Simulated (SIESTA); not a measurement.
PtW:

```
Pt W
1.0
     1.40669    0.81215    4.61013
    -1.40669    0.81215    4.61013
     0.00000   -1.62430    4.61013
Pt W
1 1
Direct
  0.00000 0.00000 0.00000
  0.50000 0.50000 0.50000
```

The cell comes from a database or a generator and needn't be the stable form of this composition.

Base run:

| Item | Value |
| --- | --- |
| Program | SIESTA 5.4.2 |
| Functional | PBE |
| Potentials or basis | PseudoDojo 0.4 standard (PBE files, fully relativistic) |
| Basis | DZP (energy shift 0.003 Ry; two zetas on semicore shells) |
| Grid cutoff | 800 Ry |
| Energy shift | 0.003 Ry |
| k mesh | 11 × 11 × 11 |
| Occupations | fermi-dirac, width 0.05 eV |
| Spin | non-collinear spin, zero start, spin-orbit coupling |
| Starting moments | [[0.0, 0.0, 0.0], [0.0, 0.0, 0.0]] μB |

Its results: band gap on the k mesh none (metal or under the smearing width); pressure -3.7 GPa.

Task: The run is repeated on the same cell with these changes: potentials or basis from PseudoDojo 0.4 standard (PBE files, fully relativistic) to PseudoDojo 0.4 standard (PBE files); spin from non-collinear spin, zero start, spin-orbit coupling to no spin polarisation. What comes out?

Result: Band gap on the k mesh none (metal or under the smearing width); pressure 1.4 GPa.

Caveats: short orbitals over semicore shells can move pressures by several GPa; the basis of atomic orbitals isn't converged, which shifts pressures, moduli and gaps; spin-orbit coupling is left out, which moves the levels of the heavy elements (some runs).

Wall time of the runs with 2 atoms in the input: PBE band structure, 3.8 min; PBE band structure with spin-orbit coupling, 12 min. They ran on one thread of Arm Neoverse V1. The times give a sense of scale, and aren't a controlled comparison. The hosts were shared with other jobs, which can slow a run.
